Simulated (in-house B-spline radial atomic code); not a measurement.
**Po¹⁰⁺: excited configurations**

Wanted: excitation energies of Po¹⁰⁺ as differences of total energies (ΔSCF).

The numbers are computed with in-house B-spline radial atomic code version 1 (Dirac-Hartree-Fock, average of configuration, Fermi nucleus, basis-set limit), except any that are marked as measured or tabulated.

### Step 1. The system

| Property | Result |
| --- | --- |
| element | polonium (Z = 84) |
| charge | +10 |
| electrons | 74 |
| configuration | [Xe] 4f14 5d6 |
| Hamiltonian | Dirac-Coulomb |
| nucleus | Fermi, rms radius 5.563 fm |

Outer shells as boxes (Hund's rule):

[Xe] 4f14 5d6
```
[Xe] core
4f [↑↓][↑↓][↑↓][↑↓][↑↓][↑↓][↑↓]
5d [↑↓][↑ ][↑ ][↑ ][↑ ]
```

The boxes draw the filling by Hund's rule, which heavy ions in jj coupling don't follow; these runs average over all states of the configuration.

Settings, as recorded:

```ini
Z = 84
electrons = 74.0
configuration = [Xe] 4f14 5d6
hamiltonian = dirac
method = hf
spin_polarised = False
nucleus = fermi
rms_radius = 5.5628
mass_number = 209
atomic_mass = 208.982430361
speed_of_light = 137.035999084
```

This reference run was done before. Its total energy is -22202.814528 hartree, and its levels are (the highest eight at most):

```csv
orbital,occupation,energy (eV),<r> (bohr)
4d5/2,6,-655.65,0.4172
4f5/2,6,-364.91,0.4220
4f7/2,8,-358.72,0.4277
5s1/2,2,-350.42,0.8024
5p1/2,2,-297.99,0.8421
5p3/2,4,-267.99,0.9117
5d3/2,2.4,-192.36,1.033
5d5/2,3.6,-187.99,1.058
```

### Step 2. Run with [Kr] 4d10 4f14 5s2 5p5 5d6 5f1

Settings: those of step 1 with these lines changed.

```diff
@@ -2,3 +2,3 @@
 electrons = 74.0
-configuration = [Xe] 4f14 5d6
+configuration = [Kr] 4d10 4f14 5s2 5p5 5d6 5f1
 hamiltonian = dirac
```

Main fields of the result record, rounded:

```text
{
  "status": "converged",
  "iterations": 10,
  "energy [hartree]": {"total": -22196.8285991, "kinetic": 26038.5306627, "nuclear": -55890.5225363, "coulomb": 8044.55858083, "exact_exchange": -389.395306303},
  "breit [hartree]": {"gaunt": 30.16917, "retardation": -3.195967, "frequency_dependence": -0.6359601},
  "qed [hartree]": {"self_energy": 23.12336, "uehling": -5.0649, "wichmann_kroll": 0.24083},
  "total_with_corrections [hartree]": -22152.1575416,
  "orbitals [hartree, bohr; first row names the columns]": [
    ["name", "occ", "eps", "<r>"],
    ["1s1/2", 2.0, -3451.2124, 0.015539],
    ["2s1/2", 2.0, -633.75294, 0.064642],
    ["2p1/2", 2.0, -608.34162, 0.052982],
    ["2p3/2", 4.0, -517.93025, 0.062111],
    ["3s1/2", 2.0, -161.26987, 0.16785],
    ["3p1/2", 2.0, -149.83789, 0.15867],
    ["3p3/2", 4.0, -129.27101, 0.17518],
    ["3d3/2", 4.0, -110.81891, 0.1522],
    ["3d5/2", 6.0, -106.51341, 0.15719],
    ["4s1/2", 2.0, -43.741839, 0.36953],
    ["4p1/2", 2.0, -38.708516, 0.37064],
    ["4p3/2", 4.0, -33.534176, 0.40372],
    ["4d3/2", 4.0, -25.360016, 0.40623],
    ["4d5/2", 6.0, -24.384006, 0.41691],
    ["4f5/2", 6.0, -13.699518, 0.42108],
    ["4f7/2", 8.0, -13.472422, 0.42674],
    ["5s1/2", 2.0, -13.012107, 0.79863],
    ["5p1/2", 1.6667, -11.145538, 0.83731],
    ["5p3/2", 3.3333, -10.03353, 0.90552],
    ["5d3/2", 2.4, -7.2126883, 1.0245],
    ["5d5/2", 3.6, -7.0468748, 1.0486],
    ["5f5/2", 0.42857, -4.201404, 1.4175],
    ["5f7/2", 0.57143, -4.1855747, 1.4279]
  ],
  "sum_r [bohr^k]": {"-1": 665.4344, "1": 30.2511, "2": 22.26667},
  "energy_minus_base [hartree]": 5.98592856,
  "energy_minus_base_with_corrections [hartree]": 5.97038597
}
```

Wall time 1.4 s (1 thread, shared host).

energy_minus_base is the energy less that of the reference run.

### Step 3. Configuration [Kr] 4d9 4f14 5s2 5p6 5d6 7f1

Settings: those of step 2 with these lines changed.

```diff
@@ -2,3 +2,3 @@
 electrons = 74.0
-configuration = [Kr] 4d10 4f14 5s2 5p5 5d6 5f1
+configuration = [Kr] 4d9 4f14 5s2 5p6 5d6 7f1
 hamiltonian = dirac
```

From the record:

```text
{
  "status": "converged",
  "iterations": 9,
  "energy [hartree]": {"total": -22180.3958133, "kinetic": 26024.0990676, "nuclear": -55791.8264654, "coulomb": 7974.19636314, "exact_exchange": -386.864778668},
  "breit [hartree]": {"gaunt": 30.16065, "retardation": -3.194873, "frequency_dependence": -0.6371009},
  "qed [hartree]": {"self_energy": 23.1288, "uehling": -5.06573, "wichmann_kroll": 0.2408719},
  "total_with_corrections [hartree]": -22135.7286585,
  "orbitals [hartree, bohr; first row names the columns]": [
    ["name", "occ", "eps", "<r>"],
    ["1s1/2", 2.0, -3452.4258, 0.015539],
    ["2s1/2", 2.0, -634.99601, 0.064639],
    ["2p1/2", 2.0, -609.58705, 0.052979],
    ["2p3/2", 4.0, -519.17294, 0.062107],
    ["3s1/2", 2.0, -162.41036, 0.1678],
    ["3p1/2", 2.0, -150.98823, 0.15861],
    ["3p3/2", 4.0, -130.40769, 0.1751],
    ["3d3/2", 4.0, -111.96391, 0.1523],
    ["3d5/2", 6.0, -107.65461, 0.1573],
    ["4s1/2", 2.0, -44.666004, 0.36855],
    ["4p1/2", 2.0, -39.60824, 0.36918],
    ["4p3/2", 4.0, -34.397433, 0.40182],
    ["4d3/2", 3.6, -26.28574, 0.40352],
    ["4d5/2", 5.4, -25.300595, 0.41392],
    ["4f5/2", 6.0, -14.581221, 0.41619],
    ["4f7/2", 8.0, -14.349685, 0.42158],
    ["5s1/2", 2.0, -13.683342, 0.79098],
    ["5p1/2", 2.0, -11.722192, 0.82767],
    ["5p3/2", 4.0, -10.567326, 0.89423],
    ["5d3/2", 2.4, -7.7097304, 1.0036],
    ["5d5/2", 3.6, -7.5354967, 1.0269],
    ["7f5/2", 0.42857, -1.7602729, 4.1766],
    ["7f7/2", 0.57143, -1.7549383, 4.1915]
  ],
  "sum_r [bohr^k]": {"-1": 664.2594, "1": 33.16625, "2": 39.80397},
  "energy_minus_base [hartree]": 22.4187143,
  "energy_minus_base_with_corrections [hartree]": 22.399269
}
```

Run time: 1.2 s. Hardware: 1 thread, shared host.

### Step 4. Run with [Xe] 4f13 5d6 7s1

Settings: those of step 3 with these lines changed.

```diff
@@ -2,3 +2,3 @@
 electrons = 74.0
-configuration = [Kr] 4d9 4f14 5s2 5p6 5d6 7f1
+configuration = [Xe] 4f13 5d6 7s1
 hamiltonian = dirac
```

From the record:

```text
{
  "status": "converged",
  "iterations": 9,
  "energy [hartree]": {"total": -22192.9798011, "kinetic": 26038.1281553, "nuclear": -55831.1264593, "coulomb": 7987.91236853, "exact_exchange": -387.893865595},
  "breit [hartree]": {"gaunt": 30.19782, "retardation": -3.200675, "frequency_dependence": -0.6371246},
  "qed [hartree]": {"self_energy": 23.1308, "uehling": -5.065955, "wichmann_kroll": 0.2408817},
  "total_with_corrections [hartree]": -22148.2795223,
  "orbitals [hartree, bohr; first row names the columns]": [
    ["name", "occ", "eps", "<r>"],
    ["1s1/2", 2.0, -3451.9614, 0.015539],
    ["2s1/2", 2.0, -634.61733, 0.064647],
    ["2p1/2", 2.0, -609.18395, 0.052987],
    ["2p3/2", 4.0, -518.79127, 0.062117],
    ["3s1/2", 2.0, -162.24179, 0.16784],
    ["3p1/2", 2.0, -150.80331, 0.15866],
    ["3p3/2", 4.0, -130.23817, 0.17516],
    ["3d3/2", 4.0, -111.76813, 0.15219],
    ["3d5/2", 6.0, -107.46553, 0.15717],
    ["4s1/2", 2.0, -44.572517, 0.36852],
    ["4p1/2", 2.0, -39.530477, 0.36917],
    ["4p3/2", 4.0, -34.315641, 0.40176],
    ["4d3/2", 4.0, -26.110524, 0.4042],
    ["4d5/2", 6.0, -25.123263, 0.41467],
    ["5s1/2", 2.0, -13.557366, 0.79094],
    ["5p1/2", 2.0, -11.593126, 0.82807],
    ["5p3/2", 4.0, -10.440121, 0.89486],
    ["4f5/2", 5.5714, -14.487905, 0.41592],
    ["4f7/2", 7.4286, -14.256008, 0.42133],
    ["5d3/2", 2.4, -7.5859211, 1.004],
    ["5d5/2", 3.6, -7.4123604, 1.0274],
    ["7s1/2", 1.0, -3.1397567, 2.6774]
  ],
  "sum_r [bohr^k]": {"-1": 664.7273, "1": 31.65746, "2": 28.00221},
  "energy_minus_base [hartree]": 9.83472654,
  "energy_minus_base_with_corrections [hartree]": 9.8484052
}
```

Wall time 1.2 s (1 thread, shared host).

### Step 5. Configuration [Xe] 4f14 5d5 9s1

Settings: those of step 4 with these lines changed.

```diff
@@ -2,3 +2,3 @@
 electrons = 74.0
-configuration = [Xe] 4f13 5d6 7s1
+configuration = [Xe] 4f14 5d5 9s1
 hamiltonian = dirac
```

From the record:

```text
{
  "status": "converged",
  "iterations": 9,
  "energy [hartree]": {"total": -22197.3359313, "kinetic": 26040.7045205, "nuclear": -55863.9136501, "coulomb": 8015.88840724, "exact_exchange": -390.015208969},
  "breit [hartree]": {"gaunt": 30.18489, "retardation": -3.198207, "frequency_dependence": -0.6367821},
  "qed [hartree]": {"self_energy": 23.1263, "uehling": -5.065222, "wichmann_kroll": 0.2408474},
  "total_with_corrections [hartree]": -22152.6495879,
  "orbitals [hartree, bohr; first row names the columns]": [
    ["name", "occ", "eps", "<r>"],
    ["1s1/2", 2.0, -3451.5501, 0.015539],
    ["2s1/2", 2.0, -634.14074, 0.064643],
    ["2p1/2", 2.0, -608.72306, 0.052983],
    ["2p3/2", 4.0, -518.31753, 0.062112],
    ["3s1/2", 2.0, -161.6784, 0.16784],
    ["3p1/2", 2.0, -150.24743, 0.15866],
    ["3p3/2", 4.0, -129.68027, 0.17517],
    ["3d3/2", 4.0, -111.22192, 0.1522],
    ["3d5/2", 6.0, -106.91676, 0.1572],
    ["4s1/2", 2.0, -44.147823, 0.36948],
    ["4p1/2", 2.0, -39.115826, 0.37029],
    ["4p3/2", 4.0, -33.940685, 0.40325],
    ["4d3/2", 4.0, -25.755515, 0.40638],
    ["4d5/2", 6.0, -24.779095, 0.41704],
    ["5s1/2", 2.0, -13.492684, 0.79804],
    ["5p1/2", 2.0, -11.541786, 0.83627],
    ["5p3/2", 4.0, -10.419788, 0.90403],
    ["4f5/2", 6.0, -14.095939, 0.42121],
    ["4f7/2", 8.0, -13.868366, 0.42686],
    ["5d3/2", 2.0, -7.6362273, 1.0175],
    ["5d5/2", 3.0, -7.4702335, 1.041],
    ["9s1/2", 1.0, -1.4632739, 5.6709]
  ],
  "sum_r [bohr^k]": {"-1": 665.1176, "1": 34.29664, "2": 55.22748},
  "energy_minus_base [hartree]": 5.47859636,
  "energy_minus_base_with_corrections [hartree]": 5.47833959
}
```

It took 1.2 s on 1 thread, shared host.

### Step 6. [Xe] 4f13 5d6 7p1

Settings: those of step 5 with these lines changed.

```diff
@@ -2,3 +2,3 @@
 electrons = 74.0
-configuration = [Xe] 4f14 5d5 9s1
+configuration = [Xe] 4f13 5d6 7p1
 hamiltonian = dirac
```

From the record:

```text
{
  "status": "converged",
  "iterations": 9,
  "energy [hartree]": {"total": -22192.6169745, "kinetic": 26037.4708272, "nuclear": -55827.733579, "coulomb": 7985.5311508, "exact_exchange": -387.885373565},
  "breit [hartree]": {"gaunt": 30.1982, "retardation": -3.200824, "frequency_dependence": -0.6372646},
  "qed [hartree]": {"self_energy": 23.12884, "uehling": -5.065495, "wichmann_kroll": 0.2408611},
  "total_with_corrections [hartree]": -22147.9181179,
  "orbitals [hartree, bohr; first row names the columns]": [
    ["name", "occ", "eps", "<r>"],
    ["1s1/2", 2.0, -3451.9937, 0.015539],
    ["2s1/2", 2.0, -634.64891, 0.064647],
    ["2p1/2", 2.0, -609.21669, 0.052987],
    ["2p3/2", 4.0, -518.82405, 0.062117],
    ["3s1/2", 2.0, -162.27351, 0.16784],
    ["3p1/2", 2.0, -150.83658, 0.15866],
    ["3p3/2", 4.0, -130.27144, 0.17516],
    ["3d3/2", 4.0, -111.80121, 0.15219],
    ["3d5/2", 6.0, -107.49862, 0.15717],
    ["4s1/2", 2.0, -44.603675, 0.36854],
    ["4p1/2", 2.0, -39.563863, 0.36916],
    ["4p3/2", 4.0, -34.348922, 0.40174],
    ["4d3/2", 4.0, -26.143534, 0.40419],
    ["4d5/2", 6.0, -25.156233, 0.41467],
    ["5s1/2", 2.0, -13.58645, 0.79108],
    ["5p1/2", 2.0, -11.625532, 0.82782],
    ["5p3/2", 4.0, -10.471975, 0.8945],
    ["4f5/2", 5.5714, -14.520873, 0.41591],
    ["4f7/2", 7.4286, -14.288953, 0.42131],
    ["5d3/2", 2.4, -7.6166977, 1.0037],
    ["5d5/2", 3.6, -7.4428783, 1.0271],
    ["7p1/2", 0.33333, -2.8622169, 2.8529],
    ["7p3/2", 0.66667, -2.7339908, 2.9884]
  ],
  "sum_r [bohr^k]": {"-1": 664.6869, "1": 31.91983, "2": 29.67221},
  "energy_minus_base [hartree]": 10.1975531,
  "energy_minus_base_with_corrections [hartree]": 10.2098096
}
```

It took 1.3 s on 1 thread, shared host.

Radial density 4πr²n(r) and radial functions P(r) = rR(r):

```csv
r (bohr),4πr²n,4f7/2,5d5/2,7p3/2
0.00184,32.66,0.0000,0.0001,0.0021
0.00291,56.35,0.0000,0.0002,0.0049
0.00458,87.25,0.0000,0.0007,0.0107
0.00722,115.8,0.0001,0.0025,0.0227
0.0114,124.1,0.0003,0.0086,0.0450
0.0179,111.7,0.0016,0.0270,0.0790
0.0283,122.2,0.0079,0.0782,0.1136
0.0445,157.8,0.0349,0.1909,0.1052
0.0702,134.7,0.1348,0.3602,-0.0033
0.111,141.4,0.4218,0.4130,-0.1528
0.174,123.5,0.9669,0.0376,-0.0745
0.275,91.09,1.5249,-0.5685,0.2126
0.433,79.96,1.4659,-0.3167,0.0440
0.683,30.09,0.7682,0.7950,-0.3477
1.08,14.93,0.1809,1.0970,0.1582
1.70,1.411,0.0142,0.4157,0.3941
2.67,0.4491,0.0002,0.0366,-0.6364
4.21,0.1522,0.0000,0.0003,-0.4098
6.64,0.0002727,0.0000,0.0000,-0.0182
10.5,8.643e-10,0.0000,0.0000,0.0000
```

On the record's full grid the radial density has clear maxima near r = 0.011, 0.044, 0.14, 0.34, 3.4 bohr.

### Step 7. [Xe] 4f14 5d5 8s1

Settings: those of step 6 with these lines changed.

```diff
@@ -2,3 +2,3 @@
 electrons = 74.0
-configuration = [Xe] 4f13 5d6 7p1
+configuration = [Xe] 4f14 5d5 8s1
 hamiltonian = dirac
```

From the record:

```text
{
  "status": "converged",
  "iterations": 9,
  "energy [hartree]": {"total": -22197.9311001, "kinetic": 26041.3939223, "nuclear": -55870.9778867, "coulomb": 8021.68016314, "exact_exchange": -390.027298748},
  "breit [hartree]": {"gaunt": 30.18526, "retardation": -3.198247, "frequency_dependence": -0.6367702},
  "qed [hartree]": {"self_energy": 23.12675, "uehling": -5.065319, "wichmann_kroll": 0.2408518},
  "total_with_corrections [hartree]": -22153.2440624,
  "orbitals [hartree, bohr; first row names the columns]": [
    ["name", "occ", "eps", "<r>"],
    ["1s1/2", 2.0, -3451.4681, 0.015539],
    ["2s1/2", 2.0, -634.05989, 0.064643],
    ["2p1/2", 2.0, -608.64182, 0.052983],
    ["2p3/2", 4.0, -518.23643, 0.062112],
    ["3s1/2", 2.0, -161.59843, 0.16784],
    ["3p1/2", 2.0, -150.16713, 0.15866],
    ["3p3/2", 4.0, -129.60003, 0.17517],
    ["3d3/2", 4.0, -111.14151, 0.1522],
    ["3d5/2", 6.0, -106.83637, 0.1572],
    ["4s1/2", 2.0, -44.068822, 0.36948],
    ["4p1/2", 2.0, -39.036405, 0.3703],
    ["4p3/2", 4.0, -33.861408, 0.40325],
    ["4d3/2", 4.0, -25.676161, 0.40639],
    ["4d5/2", 6.0, -24.699788, 0.41705],
    ["5s1/2", 2.0, -13.41655, 0.79809],
    ["5p1/2", 2.0, -11.465252, 0.83643],
    ["5p3/2", 4.0, -10.343806, 0.90426],
    ["4f5/2", 6.0, -14.016647, 0.42123],
    ["4f7/2", 8.0, -13.789095, 0.42689],
    ["5d3/2", 2.0, -7.5610711, 1.018],
    ["5d5/2", 3.0, -7.3952878, 1.0415],
    ["8s1/2", 1.0, -2.0585422, 4.047]
  ],
  "sum_r [bohr^k]": {"-1": 665.2017, "1": 32.67701, "2": 37.6876},
  "energy_minus_base [hartree]": 4.88342758,
  "energy_minus_base_with_corrections [hartree]": 4.88386515
}
```

Run time: 1.1 s. Hardware: 1 thread, shared host.

### Step 8. The excitation energies

| net move | configuration | energy above the reference (eV) | with Breit, QED, recoil (eV) | largest <r> (bohr) |
| --- | --- | --- | --- | --- |
| 5d → 8s | [Xe] 4f14 5d5 8s1 | 132.88 | 132.90 | 4.05 |
| 5d → 9s | [Xe] 4f14 5d5 9s1 | 149.08 | 149.07 | 5.67 |
| 5p → 5f | [Kr] 4d10 4f14 5s2 5p5 5d6 5f1 | 162.89 | 162.46 | 1.43 |
| 4f → 7s | [Xe] 4f13 5d6 7s1 | 267.62 | 267.99 | 2.68 |
| 4f → 7p | [Xe] 4f13 5d6 7p1 | 277.49 | 277.82 | 2.99 |
| 4d → 7f | [Kr] 4d9 4f14 5s2 5p6 5d6 7f1 | 610.04 | 609.52 | 4.19 |

Quantum defects of the promoted electron, δ = n − ζ/√(−2ε) with ζ = 11 and ε its orbital energy in hartree:

| promotion | δ |
| --- | --- |
| 5d → 8s | 2.579 |
| 5d → 9s | 2.570 |
| 4f → 7s | 2.610 |
| 4f → 7p | 2.332 |
| 4d → 7f | 1.132 |

The lowest of them is 5d → 8s at 132.88 eV and the highest 4d → 7f at 610.04 eV. 3 of them lie more than 2 % above the ionisation threshold that Koopmans' theorem gives (187.99 eV), where such states can decay by emitting an electron. Of those tabulated, the defect is largest for 7s (2.61) and least for 7f (1.13): low angular momentum penetrates the core, high angular momentum stays outside it. Two partly filled shells share a symmetry and can mix in the average, which may lower the energy, for: 4d → 7f. These are averages over configurations, without correlation, not spectroscopic levels.
